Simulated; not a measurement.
# C5H13GaN2: one molecule under many settings, part 2 of 2

Gaussian basis; the settings change from run to run. The steps go on from the part before.

### Step 7. B2PLYP/def2-mTZVP

Set apart from the defaults: atoms shaken by 0.03 Å, a point charge of 1.00 e beside it, relativity set to scalar.

Input file in.yaml:

```yaml
crystal:
  periodic: [false, false, false]
  atoms:
    - {symbol: C, position_ang: [1.691201, -0.232616, -1.454585]}
    - {symbol: C, position_ang: [0.458630, 0.018114, -0.603233]}
    - {symbol: N, position_ang: [-0.565993, -0.796524, -0.517926]}
    - {symbol: C, position_ang: [-0.616430, -2.059149, -1.159883]}
    - {symbol: Ga, position_ang: [-1.566359, 0.424897, 0.667302]}
    - {symbol: C, position_ang: [-1.631884, -0.158177, 2.586810]}
    - {symbol: N, position_ang: [0.147406, 1.087713, 0.100527]}
    - {symbol: C, position_ang: [1.152093, 2.208540, 0.203947]}
    - {symbol: H, position_ang: [2.174012, -1.129014, -1.143282]}
    - {symbol: H, position_ang: [2.351040, 0.585043, -1.397961]}
    - {symbol: H, position_ang: [1.476715, -0.452686, -2.414560]}
    - {symbol: H, position_ang: [-1.546376, -2.609927, -0.888276]}
    - {symbol: H, position_ang: [0.230533, -2.803183, -0.993371]}
    - {symbol: H, position_ang: [-0.621610, -1.952627, -2.260622]}
    - {symbol: H, position_ang: [-2.762286, 1.132729, -0.051098]}
    - {symbol: H, position_ang: [-1.763675, 0.712552, 3.270797]}
    - {symbol: H, position_ang: [-0.672395, -0.634130, 2.866250]}
    - {symbol: H, position_ang: [-2.379172, -0.840858, 2.690178]}
    - {symbol: H, position_ang: [0.673301, 2.935881, 0.865264]}
    - {symbol: H, position_ang: [1.313940, 2.653209, -0.792887]}
    - {symbol: H, position_ang: [2.139492, 1.909729, 0.688496]}
basis:
  gaussian: {orbitals: def2-mTZVP, point_charges: [{charge: 1.00, position_ang: [6.113, -0.791, -0.162]}]}
hamiltonian: {xc: {name: B2PLYP}, pseudopotentials: {relativity: scalar}}
```

On the command line:

```
$ dft run in.yaml --threads 4 --pin off --events-out ev --progress --plain --max-ram 41984MiB --backend cpu
```

The log of the run:

```text
Functional definition: B2PLYP
  name "B2PLYP"
  cite "Grimme, J. Chem. Phys. 124, 034108 (2006) doi:10.1063/1.2148954"
  cite "Becke, Phys. Rev. A 38, 3098 (1988) doi:10.1103/PhysRevA.38.3098"
  cite "Lee, Yang & Parr, Phys. Rev. B 37, 785 (1988) doi:10.1103/PhysRevB.37.785"
  parameter a = 0.53
  parameter c = 0.27
  exchange = (1 - a)*b88_x + a*exact_x
  correlation = (1 - c)*lyp_c + c*(mp2_os + mp2_ss)
1986 factors; integrals over basis functions are off by at most 1.1e-3 eV
mean field evaluation 1: about -61128.5158 eV, gradient 7.3e1 eV
mean field evaluation 2: about -61128.5088 eV, gradient 7.3e1 eV
mean field evaluation 4: about -61139.8212 eV, gradient 8.2e0 eV
mean field evaluation 8: about -61139.9246 eV, gradient 6.0e-1 eV
mean field evaluation 16: about -61139.9254 eV, gradient 1.0e-4 eV
mean field -61139.92535663 eV, -2246.8508147263 hartree, gradient 9.8e-6 eV, S^2 0.000000; 0 other end points of the search recorded, 0 dependent functions left out
16 core orbitals not correlated: weight in the atoms' cores, before any rotation towards them, 1.000 or more for the frozen orbitals, at most 0.000 for the correlated occupied ones
reference -61139.92560629 eV, -2246.8508239013 hartree; 28, 28 occupied and 164, 164 virtual orbitals, 1986 factors
second order -41.33475587 eV of doubles, -0.00000000 eV of singles
Total energy: -61151.08599038 eV, -2247.2609604516 hartree
Relativity: scalar
```

It took 8.1 s on 4 threads of AMD EPYC 7R13, shared host.

### Step 8. B97M-V/def2-SVPD

Set apart from the defaults: multiplicity 3, restricted open-shell orbitals, atoms shaken by 0.08 Å, finite nuclei.

Input file in.yaml:

```yaml
crystal:
  periodic: [false, false, false]
  atoms:
    - {symbol: C, position_ang: [1.575650, -0.207907, -1.380462]}
    - {symbol: C, position_ang: [0.533987, 0.057695, -0.655246]}
    - {symbol: N, position_ang: [-0.601565, -0.941129, -0.455872]}
    - {symbol: C, position_ang: [-0.545409, -2.128094, -1.194268]}
    - {symbol: Ga, position_ang: [-1.563240, 0.479183, 0.694374]}
    - {symbol: C, position_ang: [-1.636046, -0.208376, 2.660220]}
    - {symbol: N, position_ang: [0.249575, 1.029319, 0.088447]}
    - {symbol: C, position_ang: [1.210846, 2.249597, 0.373699]}
    - {symbol: H, position_ang: [2.242854, -1.107052, -0.980830]}
    - {symbol: H, position_ang: [2.426618, 0.747100, -1.297538]}
    - {symbol: H, position_ang: [1.359251, -0.489836, -2.460601]}
    - {symbol: H, position_ang: [-1.526860, -2.595979, -0.827260]}
    - {symbol: H, position_ang: [0.195630, -2.760797, -1.034139]}
    - {symbol: H, position_ang: [-0.737869, -1.843157, -2.332241]}
    - {symbol: H, position_ang: [-2.832148, 1.239841, -0.012563]}
    - {symbol: H, position_ang: [-1.840979, 0.702078, 3.185886]}
    - {symbol: H, position_ang: [-0.578374, -0.695570, 2.807325]}
    - {symbol: H, position_ang: [-2.287163, -0.890575, 2.721872]}
    - {symbol: H, position_ang: [0.624712, 2.982572, 0.746024]}
    - {symbol: H, position_ang: [1.364135, 2.604558, -0.605142]}
    - {symbol: H, position_ang: [2.189344, 2.065521, 0.586269]}
basis:
  gaussian: {orbitals: def2-SVPD, nuclear_model: gaussian}
magnetization: {spin_polarized: false, initial_magnetization: 2}
hamiltonian: {xc: {name: B97M-V}}
```

On the command line:

```
$ dft run in.yaml --threads 4 --pin off --events-out ev --progress --plain --max-ram 41984MiB --backend cuda --devices 0, --max-vram 37GiB
```

The log of the run:

```text
Functional definition: B97M-V
  name "B97M-V"
  cite "Mardirossian & Head-Gordon, J. Chem. Phys. 142, 074111 (2015) doi:10.1063/1.4907719"
  cite "Becke, J. Chem. Phys. 107, 8554 (1997) doi:10.1063/1.475007"
  cite "Vydrov & Van Voorhis, J. Chem. Phys. 133, 244103 (2010) doi:10.1063/1.3521275"
  # Of w^i u^j: cxij and so on, Table III.
  parameter cx00 = 1.000
  parameter cx01 = 1.308
  parameter cx02 = 1.901
  parameter cx10 = 0.416
  parameter cx11 = 3.070
  parameter css00 = 1.000
  parameter css02 = -1.855
  parameter css10 = -5.668
  parameter css32 = -20.497
  parameter css42 = -20.364
  parameter cos00 = 1.000
  parameter cos01 = 1.573
  parameter cos03 = -6.298
  parameter cos10 = 2.535
  parameter cos32 = -6.427
  parameter b = 6.0
  parameter c = 0.01
  gx(w, u) = cx00 + cx01*u + cx02*u^2 + (cx10 + cx11*u)*w
  gss(w, u) = css00 + css02*u^2 + css10*w + (css32*w^3 + css42*w^4)*u^2
  gos(w, u) = cos00 + cos01*u + cos03*u^3 + cos10*w + cos32*w^3*u^2
  exchange = spin_sum(e_x_unif_s*gx(b97_w, b97_u_x))
  correlation = spin_sum(e_c_pw_mod_same_spin*gss(b97_w, b97_u_same))
      + integral(e_c_pw_mod_opposite_spin*gos(b97_w_opposite, b97_u_opposite)) + vv10(b, c)
2442 factors; their error is unknown
mean field evaluation 1: about -60706.7939 eV, gradient 8.5e1 eV
mean field evaluation 2: about -60664.3021 eV, gradient 1.4e2 eV
mean field evaluation 4: about -60720.5108 eV, gradient 3.3e1 eV
mean field evaluation 8: about -60725.1081 eV, gradient 2.4e0 eV
mean field evaluation 16: about -60725.0547 eV, gradient 9.0e-2 eV
mean field evaluation 32: about -60368.1079 eV, gradient 2.7e2 eV
mean field evaluation 64: about -60706.5841 eV, gradient 7.8e1 eV
mean field evaluation 96: about -60724.4867 eV, gradient 3.0e0 eV
mean field -60725.05478533 eV, -2231.6046024404 hartree, gradient 7.8e-6 eV, S^2 2.000000; 6 other end points of the search recorded, 0 dependent functions left out
reference -60725.05490323 eV, -2231.6046067731 hartree; 45, 43 occupied and 237, 239 virtual orbitals, 2442 factors
Total energy: -60725.05490323 eV, -2231.6046067731 hartree
```

It took 23 s on 1 × H100 (card shared with other runs) with 4 threads of AMD EPYC 7R13, shared host; peak host memory 1.2 GiB.

### Step 9. SVWN5/def2-mTZVPP

Options: charge -1, multiplicity 2, density fitting with def2-universal-jkfit, a point charge of -1.00 e beside it, the search for lower states set to full.

Input file in.yaml:

```yaml
crystal:
  periodic: [false, false, false]
  atoms:
    - {symbol: C, position_ang: [1.679413, -0.255153, -1.435437]}
    - {symbol: C, position_ang: [0.460564, 0.013623, -0.619030]}
    - {symbol: N, position_ang: [-0.550439, -0.833591, -0.524171]}
    - {symbol: C, position_ang: [-0.601222, -2.087007, -1.215152]}
    - {symbol: Ga, position_ang: [-1.562298, 0.426272, 0.682459]}
    - {symbol: C, position_ang: [-1.612001, -0.150157, 2.567345]}
    - {symbol: N, position_ang: [0.244722, 1.106539, 0.091295]}
    - {symbol: C, position_ang: [1.159048, 2.205754, 0.193157]}
    - {symbol: H, position_ang: [2.170021, -1.167792, -1.087959]}
    - {symbol: H, position_ang: [2.391335, 0.566269, -1.385251]}
    - {symbol: H, position_ang: [1.401195, -0.416858, -2.479875]}
    - {symbol: H, position_ang: [-1.502706, -2.623616, -0.918209]}
    - {symbol: H, position_ang: [0.253805, -2.734278, -0.980459]}
    - {symbol: H, position_ang: [-0.638345, -1.969156, -2.306511]}
    - {symbol: H, position_ang: [-2.748188, 1.149487, -0.057939]}
    - {symbol: H, position_ang: [-1.781119, 0.700778, 3.232055]}
    - {symbol: H, position_ang: [-0.671783, -0.626609, 2.851760]}
    - {symbol: H, position_ang: [-2.423357, -0.862478, 2.737125]}
    - {symbol: H, position_ang: [0.730291, 2.961871, 0.851594]}
    - {symbol: H, position_ang: [1.350177, 2.691006, -0.772353]}
    - {symbol: H, position_ang: [2.126288, 1.915795, 0.622657]}
basis:
  gaussian: {orbitals: def2-mTZVPP, fitting: {mean_field: def2-universal-jkfit}, point_charges: [{charge: -1.00, position_ang: [6.285, -0.757, 0.870]}]}
total_charge: -1
magnetization: {spin_polarized: true, initial_magnetization: 1}
hamiltonian: {xc: {name: SVWN5}}
scf: {lower_state_search: full}
output: {forces: true}
```

On the command line:

```
$ dft run in.yaml --threads 4 --pin off --events-out ev --progress --plain --max-ram 41984MiB --backend cpu
```

The log of the run:

```text
Functional definition: SVWN5
  name "SVWN5"
  cite "Dirac, Proc. Camb. Phil. Soc. 26, 376 (1930) doi:10.1017/S0305004100016108"
  cite "Slater, Phys. Rev. 81, 385 (1951) doi:10.1103/PhysRev.81.385"
  cite "Vosko, Wilk & Nusair, Can. J. Phys. 58, 1200 (1980) doi:10.1139/p80-159"
  exchange = slater_x
  correlation = vwn5_c
1029 factors; integrals over basis functions are off by at most 4.0e-1 eV
mean field evaluation 1: about -60572.7501 eV, gradient 7.8e1 eV
mean field evaluation 2: about -60572.7455 eV, gradient 7.8e1 eV
mean field evaluation 4: about -60583.9339 eV, gradient 5.2e1 eV
mean field evaluation 8: about -60598.2230 eV, gradient 5.1e0 eV
mean field evaluation 16: about -60598.4081 eV, gradient 1.5e-1 eV
mean field evaluation 32: about -60596.6153 eV, gradient 5.3e0 eV
mean field evaluation 64: about -60564.1923 eV, gradient 6.6e1 eV
mean field evaluation 96: about -60596.3602 eV, gradient 1.9e1 eV
mean field -60598.41003193 eV, -2226.9504935960 hartree, gradient 8.0e-6 eV, S^2 0.750865; 9 other end points of the search recorded, 0 dependent functions left out
the calculation of the forces begins
reference -60598.41008237 eV, -2226.9504954495 hartree; 45, 44 occupied and 199, 200 virtual orbitals, 1029 factors
Total energy: -60598.41008237 eV, -2226.9504954495 hartree
Atom 0 at     1.679413    -0.255153    -1.435437 Å, force    -0.726587     0.133883     0.350059 eV/Å
Atom 1 at     0.460564     0.013623    -0.619030 Å, force     1.210759    -0.055416    -0.536671 eV/Å
Atom 2 at    -0.550439    -0.833591    -0.524171 Å, force    -0.414213    -0.880856    -0.423186 eV/Å
Atom 3 at    -0.601222    -2.087007    -1.215152 Å, force     0.278911     1.020982     0.537601 eV/Å
Atom 4 at    -1.562298     0.426272     0.682459 Å, force    -1.029844     0.038695    -0.023336 eV/Å
Atom 5 at    -1.612001    -0.150157     2.567345 Å, force    -0.078226     0.275279     0.174278 eV/Å
Atom 6 at     0.244722     1.106539     0.091295 Å, force     0.370234     0.685808     0.423674 eV/Å
Atom 7 at     1.159048     2.205754     0.193157 Å, force    -0.522974    -0.903676    -0.106763 eV/Å
Atom 8 at     2.170021    -1.167792    -1.087959 Å, force     0.269281    -0.293015     0.121790 eV/Å
Atom 9 at     2.391335     0.566269    -1.385251 Å, force     0.330530     0.271400     0.060178 eV/Å
Atom 10 at     1.401195    -0.416858    -2.479875 Å, force     0.001820    -0.114720    -0.550075 eV/Å
Atom 11 at    -1.502706    -2.623616    -0.918209 Å, force    -0.532726    -0.136881     0.270351 eV/Å
Atom 12 at     0.253805    -2.734278    -0.980459 Å, force     0.334425    -0.317185     0.027236 eV/Å
Atom 13 at    -0.638345    -1.969156    -2.306511 Å, force     0.053016     0.082651    -0.566223 eV/Å
Atom 14 at    -2.748188     1.149487    -0.057939 Å, force    -0.146537    -0.079314    -0.000411 eV/Å
Atom 15 at    -1.781119     0.700778     3.232055 Å, force     0.031197     0.269376     0.314712 eV/Å
Atom 16 at    -0.671783    -0.626609     2.851760 Å, force     0.307589    -0.131493     0.024864 eV/Å
Atom 17 at    -2.423357    -0.862478     2.737125 Å, force    -0.129744    -0.185648    -0.090394 eV/Å
Atom 18 at     0.730291     2.961871     0.851594 Å, force    -0.373631     0.310331     0.283930 eV/Å
Atom 19 at     1.350177     2.691006    -0.772353 Å, force     0.149554     0.257870    -0.381307 eV/Å
Atom 20 at     2.126288     1.915795     0.622657 Å, force     0.440716    -0.221320     0.090073 eV/Å
Dipole moment:     1.501649    -0.253569    -0.413631 e Å
```

It took 12 s on 4 threads of AMD EPYC 7R13, shared host.

Largest force 1.326 eV/Å, ⟨S²⟩ 0.751.

### Step 10. BHLYP/STO-3G

Set apart from the defaults: density fitting with cc-pVTZ-jkfit, D3(BJ) with three-body dispersion, high accuracy.

in.yaml, as its differences from that of step 9:

```diff
@@ -25,7 +25,5 @@
 basis:
-  gaussian: {orbitals: def2-mTZVPP, fitting: {mean_field: def2-universal-jkfit}, point_charges: [{charge: -1.00, position_ang: [6.285, -0.757, 0.870]}]}
-total_charge: -1
-magnetization: {spin_polarized: true, initial_magnetization: 1}
-hamiltonian: {xc: {name: SVWN5}}
-scf: {lower_state_search: full}
+  gaussian: {orbitals: STO-3G, fitting: {mean_field: cc-pVTZ-jkfit}}
+hamiltonian: {xc: {name: BHLYP}, dispersion: d3bjatm}
+accuracy: high
 output: {forces: true}
```

The command is unchanged.

The log of the run:

```text
Functional definition: BHLYP
  name "BHLYP"
  cite "Becke, J. Chem. Phys. 98, 1372 (1993) doi:10.1063/1.464304"
  cite "Becke, Phys. Rev. A 38, 3098 (1988) doi:10.1103/PhysRevA.38.3098"
  cite "Lee, Yang & Parr, Phys. Rev. B 37, 785 (1988) doi:10.1103/PhysRevB.37.785"
  parameter a = 0.5
  exchange = (1 - a)*b88_x + a*exact_x
  correlation = lyp_c
1150 factors; integrals over basis functions are off by at most 1.7e-2 eV
mean field evaluation 1: about -59714.1647 eV, gradient 3.8e2 eV
mean field evaluation 2: about -59782.5855 eV, gradient 1.9e2 eV
mean field evaluation 4: about -59640.0721 eV, gradient 2.0e2 eV
mean field evaluation 8: about -60033.3376 eV, gradient 7.2e0 eV
mean field evaluation 16: about -60033.5554 eV, gradient 7.4e-3 eV
mean field evaluation 32: about -60033.5554 eV, gradient 5.0e-8 eV
mean field -60033.55539936 eV, -2206.1924687212 hartree, gradient 5.0e-8 eV, S^2 0.000000; 0 other end points of the search recorded, 0 dependent functions left out
the calculation of the forces begins
reference -60033.55543356 eV, -2206.1924699779 hartree; 44, 44 occupied and 22, 22 virtual orbitals, 1150 factors
Total energy: -60034.22821677 eV, -2206.2171943050 hartree
Atom 0 at     1.679413    -0.255153    -1.435437 Å, force     1.028911    -0.392816    -0.776366 eV/Å
Atom 1 at     0.460564     0.013623    -0.619030 Å, force     1.771075    -0.280031    -1.106185 eV/Å
Atom 2 at    -0.550439    -0.833591    -0.524171 Å, force    -2.862542     2.343921     2.829966 eV/Å
Atom 3 at    -0.601222    -2.087007    -1.215152 Å, force    -0.127334    -1.420768    -0.723976 eV/Å
Atom 4 at    -1.562298     0.426272     0.682459 Å, force     0.333900     0.168754    -0.984884 eV/Å
Atom 5 at    -1.612001    -0.150157     2.567345 Å, force     0.284704     0.728841    -2.665652 eV/Å
Atom 6 at     0.244722     1.106539     0.091295 Å, force    -4.202775    -0.883726     1.773052 eV/Å
Atom 7 at     1.159048     2.205754     0.193157 Å, force     0.934070     1.245578     0.180184 eV/Å
Atom 8 at     2.170021    -1.167792    -1.087959 Å, force     0.035635     0.006837     0.033914 eV/Å
Atom 9 at     2.391335     0.566269    -1.385251 Å, force    -0.007454     0.037682     0.023802 eV/Å
Atom 10 at     1.401195    -0.416858    -2.479875 Å, force     0.004233     0.040631    -0.027496 eV/Å
Atom 11 at    -1.502706    -2.623616    -0.918209 Å, force    -0.165792    -0.054988     0.073387 eV/Å
Atom 12 at     0.253805    -2.734278    -0.980459 Å, force     0.112096     0.026158     0.023142 eV/Å
Atom 13 at    -0.638345    -1.969156    -2.306511 Å, force     0.049636     0.072949    -0.079509 eV/Å
Atom 14 at    -2.748188     1.149487    -0.057939 Å, force     2.709684    -1.526390     1.298480 eV/Å
Atom 15 at    -1.781119     0.700778     3.232055 Å, force     0.087006    -0.213106    -0.057924 eV/Å
Atom 16 at    -0.671783    -0.626609     2.851760 Å, force    -0.196453     0.029828     0.162709 eV/Å
Atom 17 at    -2.423357    -0.862478     2.737125 Å, force     0.213155     0.096187     0.038235 eV/Å
Atom 18 at     0.730291     2.961871     0.851594 Å, force    -0.108648     0.098666     0.116954 eV/Å
Atom 19 at     1.350177     2.691006    -0.772353 Å, force     0.024326    -0.032035    -0.122377 eV/Å
Atom 20 at     2.126288     1.915795     0.622657 Å, force     0.082565    -0.092174    -0.009458 eV/Å
Dipole moment:     0.634678    -0.127666    -0.424021 e Å
```

Run time: 3 s. Hardware: 4 threads of AMD EPYC 7R13, shared host.

Largest force 4.658 eV/Å, dipole 3.72 D.

### Step 11. All runs side by side

```csv
level,charge,multiplicity,geometry,functions,energy (eV),time
MP2/def2-mTZVP,0,1,relaxed,208,-60691.322,4.8 s
SVWN5/ANO-RCC-VTZP,-1,2,relaxed,435,-61120.850,20 s
BHLYP/def2-mTZVPP,0,1,relaxed,244,-60753.270,13 s
wB97X/def2-TZVPP,0,1,relaxed,447,-60758.401,7 s
B2PLYP/x2c-TZVPPall,0,3,shaken,447,-61257.734,33 s
B2PLYP/def2-mTZVP,0,1,"shaken, point charge",208,-61151.086,8.1 s
B97M-V/def2-SVPD,0,3,shaken,282,-60725.055,23 s
SVWN5/def2-mTZVPP,-1,2,"relaxed, point charge",244,-60598.410,12 s
BHLYP/STO-3G,0,1,relaxed,66,-60034.228,3 s
```

### Step 12. What came out

The summary covers parts 1 to 2.

| quantity | value |
| --- | --- |
| runs | 9 |
| quickest | BHLYP/STO-3G, 3 s |
| slowest | B2PLYP/x2c-TZVPPall, 33 s |
| spread of total energies, same state and geometry | 724.2 eV |
| dipole, same state and geometry | 3.38 to 3.72 D |

B2PLYP/x2c-TZVPPall took 11 times as long as BHLYP/STO-3G. The jobs differ in tasks and options as well as level. Total energies at one charge and spin differ by 724 eV between levels, so only differences within one level mean anything. At the PBE0-D4/def2-TZVP geometry and in the same state, the sound runs without point charges leave forces up to 4.66 eV/Å (BHLYP/STO-3G). At that geometry and state the dipole changes by 10 % between the lowest and highest value.
